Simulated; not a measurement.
**CuCl+ (doublet): one geometry, many settings**

Aim: run CuCl+ (doublet) at one geometry under a spread of methods and options, and see what each costs and gives.

The runs use an electronic-structure code, Gaussian basis; the settings change from run to run.

15 further runs of the same task are left out: 2 for a known fault of the program, 7 that didn't finish, 6 set aside as unsound or not needed.

### Step 1. The system

The geometry is a PBE0/def2-TZVP stationary point (not a proven minimum) of the parent state, kept for this charge and spin.

2 atoms, charge 1, spin multiplicity 2.

Atoms are counted from 1 here; the program's logs count them from 0.

Bond lengths: Cu1–Cl2 2.076 Å.

### Step 2. MP2 on ROHF/def2-SVP

File in.yaml:

```yaml
crystal:
  periodic: [false, false, false]
  atoms:
    - {symbol: Cu, position_ang: [0.000000, 0.000000, 0.000000]}
    - {symbol: Cl, position_ang: [0.000000, 0.000000, 2.075895]}
basis:
  gaussian: {orbitals: def2-SVP, point_charges: [{charge: 0.50, position_ang: [3.206, 0.535, -0.595]}]}
total_charge: 1
magnetization: {spin_polarized: false, initial_magnetization: 1}
correlation: {method: mp2, electrons: all}
output: {forces: true}
```

Started as:

```console
$ dft run in.yaml --threads 1 --pin off --events-out ev --progress --plain --max-ram 2393MiB
```

The log of the run (excerpt; [...] marks lines left out):

```text
Functional definition: HF
  name "HF"
  cite "Fock, Z. Phys. 61, 126 (1930) doi:10.1007/BF01340294"
  parent pbe
[...]
506 factors; integrals over basis functions are off by at most 1.3e-3 eV
[...]
mean field -57081.38454546 eV, -2097.7021908937 hartree, gradient 7.4e-6 eV, S^2 0.750000; 11 other end points of the search recorded, 0 dependent functions left out
[...]
reference -57081.38454546 eV, -2097.7021908937 hartree; 23, 22 occupied and 26, 27 virtual orbitals, 506 factors
second order -13.30343222 eV of doubles, -0.07834070 eV of singles
[...]
Total energy: -57094.76631837 eV, -2098.1939619777 hartree
Atom 0 at     0.000000     0.000000     0.000000 Å, force    -0.565771    -0.094413    -1.639939 eV/Å
Atom 1 at     0.000000     0.000000     2.075895 Å, force     0.023602     0.003938     1.725278 eV/Å
Dipole moment:    -0.066038    -0.011020    -0.425605 e Å
```

It took 45 s on 1 thread of Intel Xeon at 2.50GHz, shared host.

### Step 3. NEVPT4(SD)(5,4)/STO-3G

File in.yaml:

```yaml
crystal:
  periodic: [false, false, false]
  atoms:
    - {symbol: Cu, position_ang: [0.000000, 0.000000, 0.000000]}
    - {symbol: Cl, position_ang: [0.000000, 0.000000, 2.075895]}
basis:
  gaussian: {orbitals: STO-3G}
total_charge: 1
magnetization: {spin_polarized: false, initial_magnetization: 1}
correlation: {method: fic_nevpt4_sd, electrons: outside_noble_gas, active_space: {window: {electrons: 5, orbitals: 4}, states: [{multiplicity: 2, weights: [1, 1, 1, 0.5]}]}}
accuracy: high
```

The command is unchanged.

The log of the run (excerpt; [...] marks lines left out):

```text
Functional definition: HF
  name "HF"
  cite "Fock, Z. Phys. 61, 126 (1930) doi:10.1007/BF01340294"
  parent pbe
[...]
371 factors; integrals over basis functions are off by at most 4.8e-9 eV
[...]
mean field -56456.14676186 eV, -2074.7251261476 hartree, gradient 2.2e-8 eV, S^2 0.750000; 25 other end points of the search recorded, 0 dependent functions left out
reference -56456.14676186 eV, -2074.7251261476 hartree; 23, 22 occupied and 4, 5 virtual orbitals, 371 factors
state -56459.95562932 eV, -2074.8650994451 hartree
state -56459.87610835 eV, -2074.8621771031 hartree
state -56459.57269146 eV, -2074.8510267383 hartree
state -56456.98440027 eV, -2074.7559087914 hartree
state -56459.95562932 eV, -2074.8650994451 hartree; corrected -56460.93759600 eV, -2074.9011860550 hartree
state -56459.87610835 eV, -2074.8621771031 hartree; corrected -56460.91383645 eV, -2074.9003129078 hartree
[...]
state -56452.85168504 eV, -2074.6040343082 hartree
state -56452.82704799 eV, -2074.6031289133 hartree
state -56450.95228842 eV, -2074.5342327696 hartree
state -56454.71981345 eV, -2074.6726867610 hartree; corrected -56456.75739987 eV, -2074.7475666808 hartree
state -56452.85168504 eV, -2074.6040343082 hartree; corrected -56454.16388612 eV, -2074.6522568083 hartree
state -56452.82704799 eV, -2074.6031289133 hartree; corrected -56453.97444157 eV, -2074.6452948495 hartree
state -56450.95228842 eV, -2074.5342327696 hartree; corrected -56451.87969063 eV, -2074.5683141723 hartree
state -56459.95562932 eV, -2074.8650994451 hartree; corrected -56460.93759600 eV, -2074.9011860550 hartree
state -56459.87610835 eV, -2074.8621771031 hartree; corrected -56460.91383645 eV, -2074.9003129078 hartree
state -56459.57269146 eV, -2074.8510267383 hartree; corrected -56460.64543252 eV, -2074.8904492450 hartree
state -56456.98440027 eV, -2074.7559087914 hartree; corrected -56457.93459186 eV, -2074.7908276884 hartree
[...]
Total energy: -56460.41833169 eV, -2074.8821034434 hartree
```

Wall time 1.8 min (1 thread of Intel Xeon at 2.50GHz, shared host).

From the report: 24 determinants; active occupations (of the averaged states) 1.40, 1.36, 1.24, 1.00.

### Step 4. BCCD(T) on ROHF/def2-SVP

File in.yaml:

```yaml
crystal:
  periodic: [false, false, false]
  atoms:
    - {symbol: Cu, position_ang: [0.000000, 0.000000, 0.000000]}
    - {symbol: Cl, position_ang: [0.000000, 0.000000, 2.075895]}
basis:
  gaussian: {orbitals: def2-SVP}
total_charge: 1
magnetization: {spin_polarized: false, initial_magnetization: 1}
correlation: {method: bccd_t, electrons: outside_noble_gas}
accuracy: high
```

The command is unchanged.

The log of the run (excerpt; [...] marks lines left out):

```text
Functional definition: HF
  name "HF"
  cite "Fock, Z. Phys. 61, 126 (1930) doi:10.1007/BF01340294"
  parent pbe
[...]
919 factors; integrals over basis functions are off by at most 4.5e-9 eV
[...]
mean field -57083.50891071 eV, -2097.7802598765 hartree, gradient 2.2e-8 eV, S^2 0.750000; 18 other end points of the search recorded, 0 dependent functions left out
[...]
determinant -57083.50891071 eV, -2097.7802598765 hartree, with singles and doubles -57093.43423454 eV, -2098.1450087998 hartree
determinant -57083.43458672 eV, -2097.7775285204 hartree, with singles and doubles -57094.02915967 eV, -2098.1668718951 hartree
determinant -57083.31907269 eV, -2097.7732834581 hartree, with singles and doubles -57093.10492530 eV, -2098.1329069084 hartree
determinant -57083.11332631 eV, -2097.7657224180 hartree, with singles and doubles -57092.23012530 eV, -2098.1007586014 hartree
determinant -57082.65430099 eV, -2097.7488535486 hartree, with singles and doubles -57093.50478649 eV, -2098.1476015360 hartree
determinant -57083.43458672 eV, -2097.7775285204 hartree, with singles and doubles -57094.05178388 eV, -2098.1677033194 hartree
determinant -57082.65430099 eV, -2097.7488535486 hartree, with singles and doubles -57093.53548712 eV, -2098.1487297633 hartree
14 core orbitals not correlated: weight in the atoms' cores, before any rotation towards them, 1.000 or more for the frozen orbitals, at most 0.000 for the correlated occupied ones
reference -57083.43458672 eV, -2097.7775285204 hartree; 9, 8 occupied and 26, 27 virtual orbitals, 919 factors
second order -10.94846063 eV of doubles, -0.07782661 eV of singles
cycle   1  -10.44773025 eV  change    1.7e-1 eV  update   4.6e-2
[...]
cycle  29  -10.49737796 eV  change   9.8e-10 eV  update   1.4e-9
perturbative correction -0.54459657 eV, -0.0200135548 hartree
Total energy: -57094.47656125 eV, -2098.1833135999 hartree
```

Wall time 96 s (1 thread of Intel Xeon at 2.50GHz, shared host).

From the report: correlation -11.0420 eV; largest double amplitude 0.04.

### Step 5. CCSD on UHF/cc-pVDZ

File in.yaml:

```yaml
crystal:
  periodic: [false, false, false]
  atoms:
    - {symbol: Cu, position_ang: [0.000000, 0.000000, 0.000000]}
    - {symbol: Cl, position_ang: [0.000000, 0.000000, 2.075895]}
basis:
  gaussian: {orbitals: cc-pVDZ}
total_charge: 1
magnetization: {spin_polarized: true, initial_magnetization: 1}
correlation: {method: ccsd, electrons: outside_noble_gas}
```

The command is unchanged.

The log of the run (excerpt; [...] marks lines left out):

```text
Functional definition: HF
  name "HF"
  cite "Fock, Z. Phys. 61, 126 (1930) doi:10.1007/BF01340294"
  parent pbe
[...]
660 factors; integrals over basis functions are off by at most 3.5e-4 eV
[...]
mean field -57095.28965261 eV, -2098.2131941560 hartree, gradient 2.0e-6 eV, S^2 0.755224; 30 other end points of the search recorded, 0 dependent functions left out
determinant -57095.28965261 eV, -2098.2131941560 hartree, with singles and doubles -57108.13832047 eV, -2098.6853739909 hartree
determinant -57095.08671399 eV, -2098.2057362995 hartree, with singles and doubles -57107.85793018 eV, -2098.6750698379 hartree
determinant -57094.87133521 eV, -2098.1978212753 hartree, with singles and doubles -57108.69979817 eV, -2098.7060079158 hartree
determinant -57094.86880809 eV, -2098.1977284052 hartree, with singles and doubles -57107.25583221 eV, -2098.6529431455 hartree
[...]
determinant -57092.56323561 eV, -2098.1130001793 hartree, with singles and doubles -57104.44577591 eV, -2098.5496754812 hartree
determinant -57092.46596455 eV, -2098.1094255340 hartree, with singles and doubles -57104.30144328 eV, -2098.5443713548 hartree
determinant -57095.28965261 eV, -2098.2131941560 hartree, with singles and doubles -57108.27128049 eV, -2098.6902601813 hartree
determinant -57094.87133521 eV, -2098.1978212753 hartree, with singles and doubles -57108.74056077 eV, -2098.7075059136 hartree
14 core orbitals not correlated: weight in the atoms' cores, before any rotation towards them, 1.000 or more for the frozen orbitals, at most 0.000 for the correlated occupied ones
reference -57094.87133521 eV, -2098.1978212753 hartree; 9, 8 occupied and 38, 39 virtual orbitals, 660 factors
second order -14.98159693 eV of doubles, -0.00000000 eV of singles
cycle   1  -13.86922065 eV  change    4.9e-6 eV  update   3.9e-6
Total energy: -57108.74055586 eV, -2098.7075057332 hartree
```

Wall time 3.4 min (1 thread of Intel Xeon at 2.50GHz, shared host).

From the report: ⟨S²⟩ of the determinant 0.758 (pure doublet: 0.75); correlation -13.8692 eV; T1 0.042; largest double amplitude 0.03.

### Step 6. The runs in one table

| level | correlated | functions | energy (eV) | time |
| --- | --- | --- | --- | --- |
| MP2 on ROHF/def2-SVP (beside a point charge) | all | 49 | -57094.7663 | 45 s |
| NEVPT4(SD)(5,4)/STO-3G (mean of several states) | outside noble gas | 27 | -56460.4183 | 1.8 min |
| BCCD(T) on ROHF/def2-SVP | outside noble gas | 49 | -57094.4766 | 96 s |
| CCSD on UHF/cc-pVDZ | outside noble gas | 61 | -57108.7406 | 3.4 min |

### Step 7. Results

| quantity | value |
| --- | --- |
| runs | 4 |
| quickest | MP2 on ROHF/def2-SVP (beside a point charge), 45 s |
| slowest | CCSD on UHF/cc-pVDZ, 3.4 min |

**Reading.** Total energies in different bases, with other cores or another treatment of relativity can't be set against each other. CCSD on UHF/cc-pVDZ took 4 times as long as MP2 on ROHF/def2-SVP (beside a point charge); the jobs differ in more than the method.
